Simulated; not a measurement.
# Bi2H6Rh: a trial structure relaxed, part 2 of 2

Aim: relax a trial structure of Bi2H6Rh and see where it ends.

DFT PBE, scalar-relativistic, plane waves, PAW. Earlier steps stand in the parts before.

## (4) Final relaxation

The end of the coarse run is made exact in the group found at a tolerance of 0.06 Å and reduced to its primitive cell.

input.yaml

```yaml
crystal:
  lattice:
    - [0.0, 3.7627966751, 3.7627966751]
    - [3.7627966751, 0.0, 3.7627966751]
    - [3.7627966751, 3.7627966751, 0.0]
  atoms:
    - { symbol: Bi, position: [0.75, 0.75, 0.75] }
    - { symbol: Bi, position: [0.25, 0.25, 0.25] }
    - { symbol: H, position: [0.7695064906, 0.7695064906, 0.2304935094] }
    - { symbol: H, position: [0.2304935094, 0.7695064906, 0.2304935094] }
    - { symbol: H, position: [0.7695064906, 0.2304935094, 0.2304935094] }
    - { symbol: H, position: [0.2304935094, 0.2304935094, 0.7695064906] }
    - { symbol: H, position: [0.7695064906, 0.2304935094, 0.7695064906] }
    - { symbol: H, position: [0.2304935094, 0.7695064906, 0.7695064906] }
    - { symbol: Rh, position: [0.0, 0.0, 0.0] }
basis:
  ecutwfc: 420
kpoints:
  mp_grid: { grid: [10, 10, 10] }
hamiltonian:
  xc: pbe
scf:
  occupations: { method: gaussian, width: 0.1 }
output:
  forces: true
  stress: true
  eigenvalues: true
  write_density: true
  write_potential: true
  elf: true
  volumetric_format: npy
relax:
  adjacent_minimum: "off"
  f_tol: 0.01
  max_steps: 80
  cell: { stress_tol: 0.05 }
```

The run is started by

```
$ dft run input.yaml --threads 1 --pin off --max-ram 2048MiB --backend cpu --events-out ev --progress --plain --runs-dir out
```

What it wrote:

```text
Warning: RAYON_NUM_THREADS=1 ignored (pool sized by the plan → 1); use --threads N
Engine: dft, aarch64-unknown-linux-gnu
Pseudopotentials: kind: paw
Pseudopotential: Bi, paw, valence charge 15, recommended cutoff 420 eV (normal), Bi.paw
Pseudopotential: H, paw, valence charge 1, recommended cutoff 420 eV (normal), H.paw
Pseudopotential: Rh, paw, valence charge 17, recommended cutoff 420 eV (normal), Rh.paw
Functional definition: PBE
  parameter kappa = 0.804
  parameter beta = 0.06672455060314922
  exchange = pbe_x(kappa = kappa, mu = beta*pi^2/3)
  correlation = pbe_c(beta = beta)
Crystal: 9 atoms, lattice volume = 106.552 Å³
Basis set: ecut = 420 eV, 2085 PW (Γ), exchange–correlation on 72×72×72 points (8 copies of the dense FFT grid, shifted against one another)
Bands: 36, of which v1, the nominal top of the filled ones, is band 27 counted from 1 (26 counted from 0)
Symmetry: 48 space group operations
Space group: Fm-3m (ITA 225), of the structure as read, at distance tolerance 4.7e-5 Å
k-points: 47 of 1000
Non-local potential: Bi, projectors of the file, l = 0: 2, l = 1: 2, l = 2: 2, l = 3: 2
Non-local potential: H, projectors of the file, l = 0: 2, l = 1: 1
Non-local potential: Rh, projectors of the file, l = 0: 3, l = 1: 2, l = 2: 2, l = 3: 1
PAW form: soft (Blöchl's): semilocal exchange-correlation on the pseudo side does not see the compensation charge
PAW one-centre angular grid: Bi, 590 points (default); XC on 64 Gauss nodes
PAW one-centre angular grid: H, 110 points (default); XC on 64 Gauss nodes
PAW one-centre angular grid: Rh, 590 points (default); XC on 64 Gauss nodes
Initial density: superposition of atomic densities (neutral atoms: chi_scale 0, normalization atom), corrected by the library's trained network
Initial wavefunctions: pseudopotential atomic-orbital guess
Functional: x = pbe(κ = 0.804, μ = 0.2195149727645171), c = pbe(β = 0.06672455060314922)
SCF iter   1: F=—  HF=-31287.216305 eV  |F-HF|=—  |Δ(HF+E_count)|=         —  Δρ=6.22e-3  dr2=2.74e-2  ethr=1.77e-3  ⟨swp⟩=9.2  Hψ=7961  notcnv=0  defer=8
preconditioner: auto → LDOS  [metal: Δε(μ)=0.024 eV  Ē_g=17.094 eV  σ=0.100 eV  W_gap=0.13  n_scr=26 (ndim 8)  ℏωp=24.1 eV  f_vac=0.012  D(μ)=4.58/eV (n_scr^D=50)  β→1.0]
SCF iter   2: F=—  HF=-31287.216305 eV  |F-HF|=—  |Δ(HF+E_count)|=   3.45e-8  Δρ=9.06e-4  dr2=1.55e-3  ethr=5.17e-5  ⟨swp⟩=2.1  Hψ=2561  notcnv=0  defer=9
SCF iter   3: F=—  HF=-31287.216379 eV  |F-HF|=—  |Δ(HF+E_count)|=   7.41e-5  Δρ=7.78e-4  dr2=7.42e-4  ethr=2.92e-6  ⟨swp⟩=2.0  Hψ=2836  notcnv=0  defer=9
SCF iter   4: F=—  HF=-31287.216285 eV  |F-HF|=—  |Δ(HF+E_count)|=   9.43e-5  Δρ=1.01e-4  dr2=2.77e-5  ethr=1.40e-6  ⟨swp⟩=2.5  Hψ=2415  notcnv=0  defer=9
SCF iter   5: F=—  HF=-31287.216293 eV  |F-HF|=—  |Δ(HF+E_count)|=   8.49e-6  Δρ=2.85e-5  dr2=1.17e-6  ethr=5.22e-8  ⟨swp⟩=2.3  Hψ=2077  notcnv=0  defer=9
SCF iter   6: F=-31287.216294 eV  HF=-31287.216294 eV  |F-HF|=2.08e-8  |Δ(HF+E_count)|=   2.44e-7  Δρ=7.13e-6  dr2=3.70e-8  ethr=1.89e-10  ⟨swp⟩=14.8  Hψ=13382  notcnv=0
SCF 1 converged in 6 iterations: F = -31287.216294 eV  dr2 = 3.70e-8
  Residual-converged pass: ⟨swp⟩=1.1  Hψ=1884  notcnv=0  max |occ|·‖R‖ = 7.1e-9 eV (tolerance 1.0e-8 eV)  dr2=3.70e-8  dr2_onsite=6.91e-9  max |Δocc| = 1.5e-10
relax step   1: F+E_penalty+E_count = -31287.21629361 eV  Δ(F+E_penalty+E_count) = +0.000e0 eV  max|allowed force component| = 5.261e-2 eV/Å  Δτ_max = 0.0000 Å  P = +0.065 GPa  Ω = 106.552 Å³  (6 SCF iters, dr2 threshold 1.00e-7 eV, accepted)
Crystal: 9 atoms, lattice volume = 108.311 Å³
Initial density: handed on by an earlier stage of this run
Initial wavefunctions: those handed on with the density
iter 1 solved again at ethr=1.62e-5 eV; its pass at ethr=3.10e-3 eV (dr2=8.59e-3 eV) is discarded
SCF iter   1: F=—  HF=-31287.217262 eV  |F-HF|=—  |Δ(HF+E_count)|=         —  Δρ=2.24e-3  dr2=9.12e-3  ethr=1.62e-5  ⟨swp⟩=1.6  Hψ=8711  notcnv=0
preconditioner: auto → LDOS  [metal: Δε(μ)=0.018 eV  Ē_g=17.068 eV  σ=0.100 eV  W_gap=0.10  n_scr=26 (ndim 8)  ℏωp=23.9 eV  f_vac=0.018  D(μ)=4.89/eV (n_scr^D=50)  β→1.0]
SCF iter   2: F=—  HF=-31287.216096 eV  |F-HF|=—  |Δ(HF+E_count)|=   1.17e-3  Δρ=7.25e-4  dr2=1.05e-3  ethr=1.62e-5  ⟨swp⟩=1.1  Hψ=1699  notcnv=0
SCF iter   3: F=—  HF=-31287.215994 eV  |F-HF|=—  |Δ(HF+E_count)|=   1.01e-4  Δρ=1.51e-4  dr2=3.31e-5  ethr=1.99e-6  ⟨swp⟩=1.9  Hψ=1852  notcnv=0
SCF iter   4: F=—  HF=-31287.215977 eV  |F-HF|=—  |Δ(HF+E_count)|=   1.68e-5  Δρ=8.06e-5  dr2=9.25e-6  ethr=6.24e-8  ⟨swp⟩=2.0  Hψ=2960  notcnv=0
SCF iter   5: F=—  HF=-31287.215977 eV  |F-HF|=—  |Δ(HF+E_count)|=   9.31e-7  Δρ=2.06e-5  dr2=7.70e-7  ethr=1.74e-8  ⟨swp⟩=1.1  Hψ=1703  notcnv=0
SCF iter   6: F=-31287.215976 eV  HF=-31287.215976 eV  |F-HF|=1.07e-8  |Δ(HF+E_count)|=   5.36e-8  Δρ=4.45e-6  dr2=1.79e-8  ethr=3.26e-10  ⟨swp⟩=11.0  Hψ=11490  notcnv=0
SCF 2 converged in 6 iterations: F = -31287.215976 eV  dr2 = 1.79e-8
relax step   2: F+E_penalty+E_count = -31287.21597645 eV  Δ(F+E_penalty+E_count) = +3.172e-4 eV  max|allowed force component| = 2.980e-2 eV/Å  Δτ_max = 0.0158 Å  P = -0.538 GPa  Ω = 108.311 Å³  energy of the carried Pulay correction = -1.575e-3 eV  (6 SCF iters, dr2 threshold 1.73e-7 eV, accepted)
Crystal: 9 atoms, lattice volume = 107.407 Å³
iter 1 solved again at ethr=1.02e-6 eV; its pass at ethr=3.10e-3 eV (dr2=5.41e-4 eV) is discarded
SCF iter   1: F=—  HF=-31287.217699 eV  |F-HF|=—  |Δ(HF+E_count)|=         —  Δρ=8.05e-4  dr2=5.93e-4  ethr=1.02e-6  ⟨swp⟩=2.8  Hψ=8517  notcnv=0
preconditioner: auto → LDOS  [metal: Δε(μ)=0.021 eV  Ē_g=17.102 eV  σ=0.100 eV  W_gap=0.12  n_scr=26 (ndim 8)  ℏωp=24.0 eV  f_vac=0.017  D(μ)=4.90/eV (n_scr^D=50)  β→1.0]
SCF iter   2: F=—  HF=-31287.217558 eV  |F-HF|=—  |Δ(HF+E_count)|=   1.41e-4  Δρ=2.11e-4  dr2=3.35e-5  ethr=1.02e-6  ⟨swp⟩=2.0  Hψ=2159  notcnv=0
SCF iter   3: F=—  HF=-31287.217557 eV  |F-HF|=—  |Δ(HF+E_count)|=   1.63e-6  Δρ=8.13e-5  dr2=5.24e-6  ethr=6.33e-8  ⟨swp⟩=2.0  Hψ=2960  notcnv=0
SCF iter   4: F=-31287.217555 eV  HF=-31287.217555 eV  |F-HF|=2.82e-7  |Δ(HF+E_count)|=   1.46e-6  Δρ=1.81e-5  dr2=5.02e-7  ethr=1.37e-9  ⟨swp⟩=8.8  Hψ=12155  notcnv=0
SCF 3 converged in 4 iterations: F = -31287.217555 eV  dr2 = 5.02e-7
relax step   3: F+E_penalty+E_count = -31287.21755511 eV  Δ(F+E_penalty+E_count) = -1.579e-3 eV  max|allowed force component| = 3.214e-2 eV/Å  Δτ_max = 0.0022 Å  P = +0.266 GPa  Ω = 107.407 Å³  energy of the carried Pulay correction = -7.685e-4 eV  (4 SCF iters, dr2 threshold 7.24e-7 eV, accepted)
Crystal: 9 atoms, lattice volume = 107.516 Å³
iter 1 solved again at ethr=3.06e-7 eV; its pass at ethr=3.10e-3 eV (dr2=1.62e-4 eV) is discarded
SCF iter   1: F=—  HF=-31287.217934 eV  |F-HF|=—  |Δ(HF+E_count)|=         —  Δρ=3.31e-4  dr2=1.56e-4  ethr=3.06e-7  ⟨swp⟩=2.2  Hψ=7185  notcnv=0
preconditioner: auto → LDOS  [metal: Δε(μ)=0.018 eV  Ē_g=17.090 eV  σ=0.100 eV  W_gap=0.10  n_scr=26 (ndim 8)  ℏωp=24.0 eV  f_vac=0.017  D(μ)=4.88/eV (n_scr^D=50)  β→1.0]
SCF iter   2: F=—  HF=-31287.217905 eV  |F-HF|=—  |Δ(HF+E_count)|=   2.90e-5  Δρ=1.67e-4  dr2=4.36e-5  ethr=2.94e-7  ⟨swp⟩=2.4  Hψ=2527  notcnv=0
SCF iter   3: F=—  HF=-31287.217901 eV  |F-HF|=—  |Δ(HF+E_count)|=   3.79e-6  Δρ=4.16e-5  dr2=3.85e-6  ethr=8.22e-8  ⟨swp⟩=2.1  Hψ=2175  notcnv=0
SCF iter   4: F=—  HF=-31287.217900 eV  |F-HF|=—  |Δ(HF+E_count)|=   1.10e-6  Δρ=2.08e-5  dr2=6.27e-7  ethr=7.26e-9  ⟨swp⟩=2.1  Hψ=2945  notcnv=0
SCF iter   5: F=-31287.217900 eV  HF=-31287.217900 eV  |F-HF|=1.28e-9  |Δ(HF+E_count)|=   6.32e-8  Δρ=1.96e-6  dr2=4.43e-9  ethr=3.34e-10  ⟨swp⟩=9.3  Hψ=9793  notcnv=0
SCF 4 converged in 5 iterations: F = -31287.217900 eV  dr2 = 4.43e-9
relax step   4: F+E_penalty+E_count = -31287.21790012 eV  Δ(F+E_penalty+E_count) = -3.450e-4 eV  max|allowed force component| = 3.073e-4 eV/Å  Δτ_max = 0.0037 Å  P = -0.002 GPa  Ω = 107.516 Å³  energy of the carried Pulay correction = -8.663e-4 eV  (5 SCF iters, dr2 threshold 1.77e-7 eV, accepted)
Initial wavefunctions: pseudopotential atomic-orbital guess (no wavefunctions were taken with the density)
iter 1 solved again at ethr=4.96e-8 eV; its pass at ethr=3.10e-3 eV (dr2=2.63e-5 eV) is discarded
SCF iter   1: F=—  HF=-31287.218522 eV  |F-HF|=—  |Δ(HF+E_count)|=         —  Δρ=1.41e-4  dr2=5.25e-7  ethr=4.96e-8  ⟨swp⟩=4.0  Hψ=13102  notcnv=0
preconditioner: auto → LDOS  [metal: Δε(μ)=0.018 eV  Ē_g=17.091 eV  σ=0.100 eV  W_gap=0.10  n_scr=26 (ndim 8)  ℏωp=24.0 eV  f_vac=0.017  D(μ)=4.88/eV (n_scr^D=50)  β→1.0]
SCF iter   2: F=—  HF=-31287.218793 eV  |F-HF|=—  |Δ(HF+E_count)|=   2.71e-4  Δρ=3.16e-6  dr2=7.46e-9  ethr=9.91e-10  ⟨swp⟩=2.1  Hψ=2582  notcnv=0
SCF iter   3: F=—  HF=-31287.218793 eV  |F-HF|=—  |Δ(HF+E_count)|=   6.21e-9  Δρ=1.67e-6  dr2=2.59e-9  ethr=1.41e-11  ⟨swp⟩=2.0  Hψ=2971  notcnv=0
SCF iter   4: F=—  HF=-31287.218793 eV  |F-HF|=—  |Δ(HF+E_count)|=  8.04e-10  Δρ=3.34e-7  dr2=2.16e-10  ethr=4.89e-12  ⟨swp⟩=2.0  Hψ=2771  notcnv=0
SCF iter   5: F=-31287.218793 eV  HF=-31287.218793 eV  |F-HF|=7.28e-12  |Δ(HF+E_count)|=  9.82e-11  Δρ=9.71e-8  dr2=1.82e-11  ethr=1.00e-12  ⟨swp⟩=8.2  Hψ=8514  notcnv=0
SCF 5 converged in 5 iterations: F = -31287.218793 eV  dr2 = 1.82e-11
relax step   5: F+E_penalty+E_count = -31287.21879303 eV  Δ(F+E_penalty+E_count) = -8.929e-4 eV  max|allowed force component| = 3.467e-4 eV/Å  Δτ_max = 0.0000 Å  P = +0.002 GPa  Ω = 107.516 Å³  stress off target by 2.45e-3 GPa  SCF on the basis re-selected at this cell (its energy is not comparable with the rows above)  (5 SCF iters)
basis re-selected at this cell: Δ(F+E_penalty+E_count) = -8.929e-4 eV, ΔP = +0.005 GPa vs the last step (what re-selecting the basis moved, of the pressure what is left beyond the Pulay correction that the steps carried, after the strain that the cell walked since its last selection, with what the two solves' SCF thresholds leave and, on support functions, any second-order correction that the steps lacked; it is no measure of the basis error at this ecutwfc). This SCF's stress stands 2.45e-3 GPa from its target on what of the cell is left free (relax.cell.stress_tol is 5.00e-2 GPa) and its largest allowed force component is 3.47e-4 eV/Å (relax.f_tol is 1.00e-2 eV/Å): within both
SCF converged after 5 iterations
Free energy (F): -31287.218793 eV
Harris-Foulkes:  -31287.218793 eV  (|F-HF|=7.28e-12)
Internal energy: -31287.194416 eV  (E = F + TS)
E sigma→0 (E₀):  -31287.206605 eV
Entropy (-TS):   -0.024377 eV (-2.709 meV/atom)
Fermi energy:    10.230442 eV
--- Per-component energies (eV) ---
  E_band       = -514.337468
  E_kinetic    = 1253.353634
  E_local      = -5921.568042  (includes V_loc(G=0)·N_el)
  E_nonlocal   = 1484.504839
  E_hartree    = 2075.544057
  E_xc         = -577.968795
  E_vxc        = -635.971194  (∫ρ·V_xc dr)
  E_paw        = -24914.724813  (= ΣΔE_a)
  E_vpaw       = -845.739163  (= ΣTr[D̂ρ^β])
  E_aug_tail   = -0.005880  (compensation charges beyond the density's cutoff)
  E_ewald      = -4686.329417
  E_smearing   = -0.024377  (= −TS)
  E_closure    = 0.000000  (closes the sum)
  Σ components = -31287.218793   (vs F -31287.218793, Δ=0.00e0)
--- Forces (eV/Å), atoms counted from 1 ---
  atom   1  Bi     0.00000000     0.00000000     0.00000000
  atom   2  Bi    -0.00000000    -0.00000000    -0.00000000
  atom   3  H      0.00000000     0.00000000     0.00034670
  atom   4  H     -0.00000000    -0.00034670    -0.00000000
  atom   5  H     -0.00034670    -0.00000000    -0.00000000
  atom   6  H     -0.00000000    -0.00000000    -0.00034670
  atom   7  H      0.00000000     0.00034670     0.00000000
  atom   8  H      0.00034670     0.00000000     0.00000000
  atom   9  Rh    -0.00000000     0.00000000     0.00000000
  max |Σ_I F_I| component: 3.69e-17 eV/Å
--- Stress (GPa, compression-positive) ---
        0.002448      -0.000000      -0.000000
       -0.000000       0.002448      -0.000000
       -0.000000      -0.000000       0.002448
  P = ⅓ Tr σ = 0.0024 GPa (0.024 kbar)
--- Band table (eV; the first three rows and the last of 47) ---
  k-point 0: bands = ["-68.9900", "-36.9214", "-36.9214", "-36.9214", "-13.7671", "-13.7671", "-13.7276", "-13.7276", "-13.7276", "-13.6864", "-13.6864", "-13.6864", "-13.6629", "-13.6629", "-3.2718", "-0.1190", "4.1295", "4.1295", "5.6759", "5.6759", "5.6759", "6.2203", "6.3484", "6.3484", "6.3484", "9.6548", "9.6548", "9.6548", "10.0627", "10.0627", "10.0627", "12.9165", "12.9165", "13.4886", "20.0748", "20.0748"]
  k-point 1: bands = ["-68.9900", "-36.9214", "-36.9214", "-36.9214", "-13.7645", "-13.7645", "-13.7267", "-13.7265", "-13.7265", "-13.6872", "-13.6872", "-13.6872", "-13.6654", "-13.6654", "-3.2053", "-0.2050", "4.0990", "4.0990", "5.3398", "5.6153", "5.6153", "5.8962", "6.4386", "6.4386", "6.7506", "9.6972", "9.6972", "9.8038", "10.0068", "10.0068", "10.4414", "13.0861", "13.0861", "13.7130", "19.3734", "19.3734"]
  k-point 2: bands = ["-68.9900", "-36.9215", "-36.9214", "-36.9214", "-13.7571", "-13.7571", "-13.7240", "-13.7232", "-13.7232", "-13.6898", "-13.6898", "-13.6897", "-13.6728", "-13.6728", "-3.0093", "-0.4516", "4.0152", "4.0152", "4.6738", "5.5482", "5.5482", "5.6463", "6.5624", "6.5624", "7.0980", "9.8446", "9.8446", "9.9083", "9.9083", "10.2478", "11.3508", "13.4644", "13.4644", "14.3454", "18.4186", "18.4186"]
  k-point 46: bands = ["-68.9900", "-36.9215", "-36.9215", "-36.9215", "-13.7476", "-13.7379", "-13.7227", "-13.7139", "-13.7044", "-13.7042", "-13.6973", "-13.6925", "-13.6911", "-13.6809", "-1.6804", "-1.3970", "2.0258", "2.8995", "4.1028", "4.9569", "5.1476", "6.0301", "6.9116", "7.6071", "7.6425", "10.0718", "10.9693", "11.6883", "11.7871", "11.8120", "12.4128", "12.8904", "13.6964", "17.2168", "17.6167", "17.8459"]
--- Relaxed structure (4 steps of the walk, 4 accepted, 1 SCFs on fresh bases) ---
  F+E_penalty+E_count = -31287.21879303 eV   max|allowed force component| = 3.467e-4 eV/Å   (the final SCF, on the basis selected at the relaxed cell)
  cell:  # Å, volume = 107.5163 Å³
    - [7.133520846053827e-34, 3.7741116880597234, 3.7741116880597234]
    - [3.7741116880597234, 4.585834829606032e-34, 3.7741116880597234]
    - [3.7741116880597234, 3.7741116880597234, 9.681206862501621e-34]
  atoms:
    - { symbol: Bi, position: [0.7499999999999999, 0.7499999999999999, 0.7499999999999999] }
    - { symbol: Bi, position: [0.24999999999999997, 0.24999999999999997, 0.24999999999999997] }
    - { symbol: H, position: [0.7714046298446696, 0.7714046298446696, 0.22859537015533016] }
    - { symbol: H, position: [0.22859537015533016, 0.7714046298446696, 0.22859537015533016] }
    - { symbol: H, position: [0.7714046298446696, 0.22859537015533016, 0.22859537015533016] }
    - { symbol: H, position: [0.22859537015533013, 0.22859537015533013, 0.7714046298446696] }
    - { symbol: H, position: [0.7714046298446696, 0.22859537015533016, 0.7714046298446696] }
    - { symbol: H, position: [0.22859537015533016, 0.7714046298446696, 0.7714046298446696] }
    - { symbol: Rh, position: [-1.9849460239958633e-19, -4.4821361832164404e-20, 5.762746521278328e-20] }
```

Wall time 47 s (1 thread of Arm Neoverse V2, shared host); peak memory 0.44 GiB.

The steps of the relaxation:

| step | E - E(step 1) (eV/cell) | largest force component (eV/Å) | pressure (GPa) | volume (Å³) |
| --- | --- | --- | --- | --- |
| 1 | 0.0000 | 0.0526 | 0.06 | 106.55 |
| 2 | 0.0003 | 0.0298 | -0.54 | 108.31 |
| 3 | -0.0013 | 0.0321 | 0.27 | 107.41 |
| 4 | -0.0016 | 0.0003 | 0.00 | 107.52 |
| 5 | -0.0025 | 0.0003 | 0.00 | 107.52 |

Step 1 is the start. Step 5 repeats the geometry before it on a plane-wave basis chosen anew for that cell, so its energy need not be comparable with the rows above.

Lengths and angles in the start's conventional setting:

|  | before | after | change |
| --- | --- | --- | --- |
| a (Å) | 7.526 | 7.548 | +0.3 % |
| b (Å) | 7.526 | 7.548 | +0.3 % |
| c (Å) | 7.526 | 7.548 | +0.3 % |
| volume (Å³/atom) | 11.84 | 11.95 | +0.9 % |
| shortest distance (Å) | 1.735 | 1.725 | -0.5 % |
| space group (0.01 Å) | Fm-3m | Fm-3m | same |

Forces and stress were held to the start's 48 operations: a distortion of lower symmetry was not tested.

The maps below are laid out on this run's own conventional cell (a, b, c = 7.548, 7.548, 7.548 Å).

Density in a lattice plane of the grid's cell (edges 7.55 and 7.55 Å, at 0.000 of the third edge), which holds H and Rh.

Ten even steps from '0' (0.01 e/Å³) to '9' (15.09 e/Å³):
```
641000000000000000000014
110000000000000000000001
000000000000000000000000
000000000000000000000000
000000000000000000000000
000000000000000000000000
000000000000000000000000
000000000001110000000000
000000000014641000000000
000000000027972000000000
000000000014641000000000
000000000001110000000000
000000000000000000000000
000000000000000000000000
000000000000000000000000
000000000000000000000000
000000000000000000000000
110000000000000000000001
641000000000000000000014
972000000000000000000027
```
Columns run along the first of these edges and rows up along the second, over one cell in 24 and 20 even steps from the bottom left corner. Atoms in the plane (fractional): H at (0.00, 0.77), H at (0.50, 0.27), H at (0.23, 1.00), H at (0.73, 0.50), H at (0.00, 0.23), H at (0.50, 0.73), H at (0.27, 0.50), H at (0.77, 1.00), Rh at (0.00, 0.00), Rh at (0.50, 0.50).

ELF in the same plane.

Ten even steps from ' ' (0.01) to '@' (1.00):
```
####++::++@@@@@@++..          ..++@@@@@@++::++##
==--::::--++**==..              ..==**++--::::--
====--::..........  ..==++==..  ..........::--==
@@@@##--......  ..::++%%@@%%++::..  ......--##@@
@@@@%%--..      ..--%%@@@@@@%%--..      ..--%%@@
@@%%++::..  ......--##@@@@@@##--......  ..::++%%
++==..  ..........::--======--::..........  ..==
        ..==**++--::::--==--::::--++**==..      
      ..++@@@@@@++::++######++::++@@@@@@++..    
      ::##@@@@@@**::++######++::**@@@@@@##::    
      ..++@@@@@@++::++######++::++@@@@@@++..    
        ..==**++--::::--==--::::--++**==..      
++==..  ..........::--======--::..........  ..==
@@%%++::..  ......--##@@@@@@##--......  ..::++%%
@@@@%%--..      ..--%%@@@@@@%%--..      ..--%%@@
@@@@##--......  ..::++%%@@%%++::..  ......--##@@
====--::..........  ..==++==..  ..........::--==
==--::::--++**==..              ..==**++--::::--
####++::++@@@@@@++..          ..++@@@@@@++::++##
####++::**@@@@@@##::          ::##@@@@@@**::++##
```
Columns run along the first of these edges and rows up along the second, over one cell in 24 and 20 even steps from the bottom left corner. Atoms in the plane (fractional): H at (0.00, 0.77), H at (0.50, 0.27), H at (0.23, 1.00), H at (0.73, 0.50), H at (0.00, 0.23), H at (0.50, 0.73), H at (0.27, 0.50), H at (0.77, 1.00), Rh at (0.00, 0.00), Rh at (0.50, 0.50).

Both are smooth fields of the valence electrons: close to the nuclei they are not physical.

The highest ELF values outside the cores: 1.00 at H.

## (5) Results

The summary covers parts 1 to 2. Changes of volume or cell count from the first structure of part 1.

```
                                                              quantity                                                                      value
                                symmetry at the end (tolerance 0.05 Å)                                                space group Fm-3m (No. 225)
                                                     conventional cell  a = 7.548 Å, b = 7.548 Å, c = 7.548 Å, α = 90.00°, β = 90.00°, γ = 90.00°
                                                                volume                                                              11.95 Å³/atom
energy over the elements (uncorrected; H, N, O, F and Cl as molecules)                                                              +0.45 eV/atom
                                                       gap on the mesh                                                               none (metal)
```

What this shows: The space group Fm-3m (No. 225) is kept, and the volume per atom grows by 8.7 % from the first guess. The formation energy is positive, so the separate elements lie lower. No finished test with a distortion of lower symmetry is shown, so the end may be a saddle point. Spin-orbit coupling is left out for Bi.
